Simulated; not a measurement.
# KVF3: magnetic order and moments, part 3 of 4

Aim, for KVF3: find which magnetic order is lowest.

DFT PBE, scalar-relativistic, plane waves, PAW for the base; runs at other levels say so in their headings and inputs. Earlier steps stand in the parts before.

## (6) Start: ferromagnetic, with U = 5 eV

input.yaml

```yaml
crystal:
  lattice:
    - [4.131, 0.0, 0.0]
    - [0.0, 4.131, 0.0]
    - [0.0, 0.0, 4.131]
  atoms:
    - { symbol: K, position: [0.0, 0.0, 0.0] }
    - { symbol: V, position: [0.5, 0.5, 0.5], spin: 2.0 }
    - { symbol: F, position: [0.5, 0.5, 0.0] }
    - { symbol: F, position: [0.0, 0.5, 0.5] }
    - { symbol: F, position: [0.5, 0.0, 0.5] }
basis:
  ecutwfc: 420
kpoints:
  mp_grid: { grid: [8, 8, 8] }
hamiltonian:
  xc: pbe
  hubbard: { sites: [{ species: V, l: d, u_eff: 5.0 }] }
scf:
  occupations: { method: gaussian, width: 0.05 }
output:
  forces: true
  stress: true
  eigenvalues: true
  populations: true
magnetization:
  spin_polarized: true
```

Started as:

```
$ dft run input.yaml --threads 1 --pin off --max-ram 2560MiB --backend cpu --events-out ev --progress --plain --runs-dir out
```

Output:

```text
Warning: RAYON_NUM_THREADS=1 ignored (pool sized by the plan → 1); use --threads N
K: projections on atomic orbitals take those of the free atom [Ne] 3s2 3p6 4s1, of charge +0.00 (hamiltonian.pseudopotentials.projection_atoms); the dataset's partial waves leave at most 2.3e-7 of an orbital's norm unspanned inside its sphere
V: projections on atomic orbitals take those of the free atom [Ne] 3s2 3p6 3d3 4s2, of charge +0.00 (hamiltonian.pseudopotentials.projection_atoms); the dataset's partial waves leave at most 5.8e-7 of an orbital's norm unspanned inside its sphere
F: projections on atomic orbitals take those of the free atom [He] 2s2 2p5, of charge +0.00 (hamiltonian.pseudopotentials.projection_atoms); the dataset's partial waves leave at most 1.6e-8 of an orbital's norm unspanned inside its sphere
Engine: dft, x86_64-unknown-linux-gnu
Pseudopotentials: kind: paw
Pseudopotential: K, paw, valence charge 9, recommended cutoff 420 eV (normal), K.paw
Pseudopotential: V, paw, valence charge 13, recommended cutoff 420 eV (normal), V.paw
Pseudopotential: F, paw, valence charge 7, recommended cutoff 420 eV (normal), F.paw
Functional definition: PBE
  parameter kappa = 0.804
  parameter beta = 0.06672455060314922
  exchange = pbe_x(kappa = kappa, mu = beta*pi^2/3)
  correlation = pbe_c(beta = beta)
Crystal: 5 atoms, lattice volume = 70.496 Å³
Basis set: ecut = 420 eV, 1357 PW (Γ), exchange–correlation on 60×60×60 points (8 copies of the dense FFT grid, shifted against one another)
Bands: 28, of which v1, the nominal top of the filled ones, is band 22 counted from 1 (21 counted from 0)
Symmetry: 48 space group operations
Space group: Pm-3m (ITA 221), of the structure as read, at distance tolerance 4.1e-5 Å
Magnetic group: BNS 221.92 (UNI 1594), of the structure as read, at distance tolerance 4.1e-5 Å
k-points: 35 of 512
Non-local potential: K, projectors of the file, l = 0: 3, l = 1: 2, l = 2: 2
Non-local potential: V, projectors of the file, l = 0: 3, l = 1: 2, l = 2: 3, l = 3: 1
Non-local potential: F, projectors of the file, l = 0: 2, l = 1: 2, l = 2: 1
PAW form: soft (Blöchl's): semilocal exchange-correlation on the pseudo side does not see the compensation charge
PAW one-centre angular grid: K, 110 points (default); XC on 64 Gauss nodes
PAW one-centre angular grid: V, 590 points (default); XC on 64 Gauss nodes
PAW one-centre angular grid: F, 110 points (default); XC on 64 Gauss nodes
Initial density: superposition of atomic densities (chi_scale 0.1, normalization cell, long waves kept (reshape's long-wave potential 0.00 eV rms))
Starting moments: Σ|m| = 2 μB on 1 of 5 sites
Initial wavefunctions: pseudopotential atomic-orbital guess
Functional: x = pbe(κ = 0.804, μ = 0.2195149727645171), c = pbe(β = 0.06672455060314922)
SCF iter   1: F=—  HF=-6884.520231 eV  |F-HF|=—  |Δ(HF+E_count)|=         —  Δρ=1.85e-1 (↑1.85e-1 ↓9.87e-2)  dr2=5.17e1  dr2_m=2.16e0  M=3.000 μB ∫|m|=3.610 μB  β_m=1.00  ethr=3.10e-3  ⟨swp⟩=6.0  Hψ=8105  notcnv=0
preconditioner: auto → Kerker (q_TF=auto, 2.513 Å⁻¹)  [metal: Δε(μ)=0.006 eV  Ē_g=12.135 eV  σ=0.050 eV  W_gap=0.07  n_scr=18 (ndim 8)  ℏωp=25.4 eV  f_vac=0.000  D(μ)=6.18/eV (n_scr^D=80)]
spin=Collinear: Kerker preconditioning applied to the charge; magnetization (m = ρ↑ − ρ↓) channel mixes plain (no charge-response kernel on spin).
SCF iter   2: F=—  HF=-6877.304082 eV  |F-HF|=—  |Δ(HF+E_count)|=    7.22e0  Δρ=3.87e-2 (↑3.87e-2 ↓3.32e-2)  dr2=3.31e0  dr2_m=1.74e-1  M=3.000 μB ∫|m|=3.236 μB  β_m=1.00  ethr=3.10e-3  ⟨swp⟩=3.6  Hψ=4852  notcnv=0  defer=115
preconditioner: auto → Resta (q_TF=auto, 2.513 Å⁻¹)  ε∞=4.1  [insulator: Δε(μ)=0.328 eV  Ē_g=14.487 eV  σ=0.050 eV  W_gap=1.00  n_scr=18 (ndim 8)  ℏωp=25.4 eV  f_vac=0.001  D(μ)=0.00/eV (n_scr^D=0)  ε∞_Penn≈4.1]
spin=Collinear: Resta preconditioning applied to the charge; magnetization (m = ρ↑ − ρ↓) channel mixes plain (no charge-response kernel on spin).
SCF iter   3: F=—  HF=-6877.892438 eV  |F-HF|=—  |Δ(HF+E_count)|=   5.88e-1  Δρ=2.36e-2 (↑2.36e-2 ↓1.75e-2)  dr2=1.12e0  dr2_m=2.39e-2  M=3.000 μB ∫|m|=3.143 μB  β_m=1.00  ethr=3.10e-3  ⟨swp⟩=2.6  Hψ=3179  notcnv=0  defer=128
SCF iter   4: F=—  HF=-6878.175726 eV  |F-HF|=—  |Δ(HF+E_count)|=   2.83e-1  Δρ=1.19e-2 (↑1.19e-2 ↓6.45e-3)  dr2=1.13e-1  dr2_m=1.20e-2  M=3.000 μB ∫|m|=3.087 μB  β_m=0.30  ethr=2.60e-3  ⟨swp⟩=3.7  Hψ=4741  notcnv=0  defer=114
SCF iter   5: F=—  HF=-6878.495950 eV  |F-HF|=—  |Δ(HF+E_count)|=   3.20e-1  Δρ=5.23e-3 (↑5.23e-3 ↓3.18e-3)  dr2=2.31e-2  dr2_m=4.00e-3  M=3.000 μB ∫|m|=3.078 μB  β_m=1.00  ethr=2.63e-4  ⟨swp⟩=2.8  Hψ=3179  notcnv=0  defer=114
SCF iter   6: F=—  HF=-6878.667008 eV  |F-HF|=—  |Δ(HF+E_count)|=   1.71e-1  Δρ=1.70e-3 (↑1.47e-3 ↓1.70e-3)  dr2=3.22e-3  dr2_m=9.79e-5  M=3.000 μB ∫|m|=3.069 μB  β_m=1.00  ethr=5.36e-5  ⟨swp⟩=2.8  Hψ=3840  notcnv=0  defer=114
SCF iter   7: F=—  HF=-6878.745683 eV  |F-HF|=—  |Δ(HF+E_count)|=   7.87e-2  Δρ=1.11e-3 (↑1.11e-3 ↓6.08e-4)  dr2=1.84e-3  dr2_m=8.59e-5  M=3.000 μB ∫|m|=3.061 μB  β_m=0.30  ethr=7.49e-6  ⟨swp⟩=2.1  Hψ=4008  notcnv=0  defer=116
SCF iter   8: F=—  HF=-6878.785980 eV  |F-HF|=—  |Δ(HF+E_count)|=   4.03e-2  Δρ=8.95e-4 (↑8.95e-4 ↓3.05e-4)  dr2=8.80e-4  dr2_m=1.07e-4  M=3.000 μB ∫|m|=3.057 μB  β_m=0.30  ethr=4.28e-6  ⟨swp⟩=2.1  Hψ=2210  notcnv=0  defer=116
SCF iter   9: F=—  HF=-6878.806246 eV  |F-HF|=—  |Δ(HF+E_count)|=   2.03e-2  Δρ=5.15e-4 (↑5.15e-4 ↓3.11e-4)  dr2=4.71e-5  dr2_m=1.00e-4  M=3.000 μB ∫|m|=3.054 μB  β_m=0.30  ethr=2.05e-6  ⟨swp⟩=2.3  Hψ=3120  notcnv=0  defer=116
SCF iter  10: F=—  HF=-6878.816547 eV  |F-HF|=—  |Δ(HF+E_count)|=   1.03e-2  Δρ=5.90e-4 (↑5.90e-4 ↓1.86e-4)  dr2=1.01e-4  dr2_m=9.20e-5  M=3.000 μB ∫|m|=3.052 μB  β_m=0.30  ethr=1.09e-7  ⟨swp⟩=2.0  Hψ=3407  notcnv=0  defer=116
Mixer restart at iter 10: flushing history
spin-set hold released at iteration 10 (site moments contracting): the magnetisation degrees of freedom join the quasi-Newton model from the next iteration; the mixer history was flushed
SCF iter  11: F=—  HF=-6878.821789 eV  |F-HF|=—  |Δ(HF+E_count)|=   5.24e-3  Δρ=4.87e-4 (↑4.87e-4 ↓2.11e-4)  dr2=5.49e-5  dr2_m=7.57e-5  M=3.000 μB ∫|m|=3.050 μB  β_m=0.65  ethr=1.09e-7  ⟨swp⟩=2.0  Hψ=2965  notcnv=0  defer=116
SCF iter  12: F=—  HF=-6878.827245 eV  |F-HF|=—  |Δ(HF+E_count)|=   5.46e-3  Δρ=1.86e-4 (↑1.86e-4 ↓8.42e-5)  dr2=1.42e-5  dr2_m=1.08e-5  M=3.000 μB ∫|m|=3.046 μB  β_m=0.81  ethr=1.09e-7  ⟨swp⟩=2.1  Hψ=3363  notcnv=0  defer=116
SCF iter  13: F=—  HF=-6878.827249 eV  |F-HF|=—  |Δ(HF+E_count)|=   4.01e-6  Δρ=9.73e-5 (↑5.02e-5 ↓9.73e-5)  dr2=6.94e-6  dr2_m=1.03e-6  M=3.000 μB ∫|m|=3.046 μB  β_m=0.78  ethr=3.31e-8  ⟨swp⟩=2.0  Hψ=2815  notcnv=0  defer=116
SCF iter  14: F=—  HF=-6878.827248 eV  |F-HF|=—  |Δ(HF+E_count)|=   1.24e-6  Δρ=3.07e-5 (↑3.07e-5 ↓9.69e-6)  dr2=7.19e-7  dr2_m=9.94e-8  M=3.000 μB ∫|m|=3.045 μB  β_m=0.78  ethr=1.61e-8  ⟨swp⟩=2.0  Hψ=2999  notcnv=0  defer=116
iter 15 met the thresholds in force, and the SCF goes on: an eigenvalue changes by 0.54 meV, over its tolerance of 0.50 meV (output.eigenvalues, Limitations)
SCF iter  15: F=-6878.827248 eV  HF=-6878.827248 eV  |F-HF|=6.89e-9  |Δ(HF+E_count)|=   1.23e-7  Δρ=4.31e-6 (↑4.31e-6 ↓3.40e-6)  dr2=4.53e-8  dr2_m=4.81e-9  M=3.000 μB ∫|m|=3.045 μB  β_m=0.89  ethr=2.33e-10  ⟨swp⟩=8.8  Hψ=9222  notcnv=0
SCF iter  16: F=-6878.827248 eV  HF=-6878.827248 eV  |F-HF|=1.54e-9  |Δ(HF+E_count)|=   2.05e-9  Δρ=2.06e-6 (↑2.06e-6 ↓1.28e-6)  dr2=6.47e-9  dr2_m=2.04e-10  M=3.000 μB ∫|m|=3.045 μB  ethr=1.05e-10  ⟨swp⟩=1.8  Hψ=5593  notcnv=0
SCF 1 converged in 16 iterations: F = -6878.827248 eV  dr2 = 6.47e-9
Symmetry: 8 space group operations
k-points: 90 of 512
Initial density: read from a saved state, or passed on in memory by an earlier SCF of this step, an earlier step, the calling program or the single point that the run made first
Starting moments: Σ|m| = 2 μB on 1 of 5 sites; this step starts from the density that it was given
Initial wavefunctions: those read from a saved state, or passed on in memory by an earlier step or the calling program
iter 1 solved again at ethr=1.50e-11 eV; its pass at ethr=2.33e-6 eV (dr2=6.46e-9 eV) is discarded
SCF iter   1: F=—  HF=-6878.827248 eV  |F-HF|=—  |Δ(HF+E_count)|=         —  Δρ=2.06e-6 (↑2.06e-6 ↓1.28e-6)  dr2=6.46e-9  dr2_m=2.04e-10  M=3.000 μB ∫|m|=3.045 μB  ethr=1.50e-11  ⟨swp⟩=1.0  Hψ=24572  notcnv=0
preconditioner: auto → Resta (q_TF=auto, 2.513 Å⁻¹)  ε∞=3.5  [insulator: Δε(μ)=3.178 eV  Ē_g=15.940 eV  σ=0.050 eV  W_gap=1.00  n_scr=18 (ndim 8)  ℏωp=25.4 eV  f_vac=0.063  D(μ)=0.00/eV (n_scr^D=0)  ε∞_Penn≈3.5]
spin=Collinear: Resta preconditioning applied to the charge; magnetization (m = ρ↑ − ρ↓) channel mixes plain (no charge-response kernel on spin).
an SCF along what the orbitals of the run's state read of its open shells (or to have them read: on a GPU, or by another smearing), with 40 of the crystal's symmetry operations given up (90 k-points in place of 35), reached no lower state that the run goes on to. This is no proof of a minimum
SCF converged after 16 iterations
an eigenvalue changed by more than its tolerance at an iteration that met the thresholds in force, so the SCF went on 1 time: the last check found none over its tolerance
Magnetization: 3.0000 μB (23.0000 up, 20.0000 down)
Absolute magnetization: 3.0469 μB (∫|ρ↑−ρ↓|, with the PAW one-centre terms)
Spin contamination: 0.0032 ħ² per cell (⟨S²⟩ above its minimum at these occupations)
Per-site moments (μB) at R_I (Å): [(0.003308914899752409, 1.2049364716461717), (2.2506368854615064, 0.85201875), (0.02023563331181222, 0.85201875), (0.020235633311812527, 0.85201875), (0.02023563331181269, 0.85201875)]
Free energy (F): -6878.827248 eV
Harris-Foulkes:  -6878.827248 eV  (|F-HF|=1.54e-9)
Internal energy: -6878.827248 eV  (E = F + TS)
E sigma→0 (E₀):  -6878.827248 eV
Fermi energy:    8.375970 eV
--- Per-component energies (eV) ---
  E_band       = -413.965952
  E_kinetic    = 1211.568140
  E_local      = -3687.933028  (includes V_loc(G=0)·N_el)
  E_nonlocal   = 195.709030
  E_hartree    = 1470.726986
  E_xc         = -504.543177
  E_vxc        = -636.262940  (∫ρ·V_xc dr)
  E_hubbard    = 1.112649  (on-site DFT+U / exact-exchange correction)
  E_vhub       = -6.449150  (the Hubbard potential's part of the band-sum identity)
  E_paw        = -2501.682814  (= ΣΔE_a)
  E_vpaw       = -432.056983  (= ΣTr[D̂ρ^β])
  E_aug_tail   = 0.006418  (compensation charges beyond the density's cutoff)
  E_ewald      = -3063.791452
  E_smearing   = -0.000000  (= −TS)
  E_closure    = -0.000000  (closes the sum)
  Σ components = -6878.827248   (vs F -6878.827248, Δ=0.00e0)
--- Forces (eV/Å), atoms counted from 1 ---
  atom   1  K     -0.00000000    -0.00000000    -0.00000000
  atom   2  V      0.00000000    -0.00000000     0.00000000
  atom   3  F     -0.00000000     0.00000000    -0.00000000
  atom   4  F      0.00000000     0.00000000     0.00000000
  atom   5  F      0.00000000    -0.00000000     0.00000000
  max |Σ_I F_I| component: 8.24e-29 eV/Å
--- Stress (GPa, compression-positive) ---
        5.795180      -0.000000       0.000000
        0.000000       5.795180       0.000000
        0.000000       0.000000       5.795180
  P = ⅓ Tr σ = 5.7952 GPa (57.952 kbar)
--- Band table (eV; the first three rows and the last of 70) ---
  k-point 0 ↑: bands = ["-56.5453", "-30.4739", "-30.4739", "-30.4739", "-22.6936", "-16.7320", "-16.2437", "-16.2437", "-6.1718", "-6.1718", "-6.1718", "1.2029", "1.2029", "1.2029", "2.5479", "2.5479", "2.5479", "2.7598", "2.7598", "2.7598", "5.1618", "5.1618", "5.1618", "9.9645", "11.5206", "11.5206", "13.1721", "13.1721"]
  k-point 1 ↑: bands = ["-56.5452", "-30.4780", "-30.4738", "-30.4738", "-22.6913", "-16.7134", "-16.2469", "-16.2433", "-6.1734", "-6.1683", "-6.1683", "1.1378", "1.2114", "1.2114", "2.4395", "2.4395", "2.5187", "2.6009", "2.7118", "2.7118", "5.1683", "5.3429", "5.3429", "10.2161", "11.5256", "11.6882", "13.2852", "13.3107"]
  k-point 2 ↑: bands = ["-56.5450", "-30.4881", "-30.4736", "-30.4736", "-22.6858", "-16.6678", "-16.2561", "-16.2422", "-6.1770", "-6.1599", "-6.1599", "0.9784", "1.2411", "1.2411", "2.1579", "2.1579", "2.2590", "2.4499", "2.6616", "2.6616", "5.1842", "5.7283", "5.7283", "10.8379", "11.5366", "12.0936", "13.5685", "13.6362"]
  k-point 34 ↓: bands = ["-53.8715", "-27.8815", "-27.8815", "-27.8815", "-22.6569", "-16.2108", "-16.2108", "-16.2108", "-6.2901", "-6.2901", "-6.2901", "0.0814", "1.3595", "1.3595", "1.6157", "1.6157", "1.6157", "3.1497", "3.1497", "3.1497", "13.5870", "13.5870", "13.5870", "14.0181", "14.0181", "14.0181", "14.7753", "14.7753"]
Occupation matrices written to <dir>
--- Löwdin populations: 5 sites ---
  site symbol       q [e]    m [muB]
     0      K      8.1679     0.0040
     1      V     11.7653     2.9376
     2      F      7.6429     0.0146
     3      F      7.6429     0.0146
     4      F      7.6429     0.0146
  spilling = 0.003210 (of n_electrons = 43.000000)
```

It took 15 s on 1 thread of Intel Xeon 6975P-C (Granite Rapids), shared host; peak memory 0.91 GiB.

This run gives -1375.7654 eV/atom at zero smearing, pressure 5.80 GPa and a gap of 3.18 eV on the mesh. Site moments in spheres: V +2.25 μB; cell moment 3.00 μB.

(Continued in part 4 of 4.)
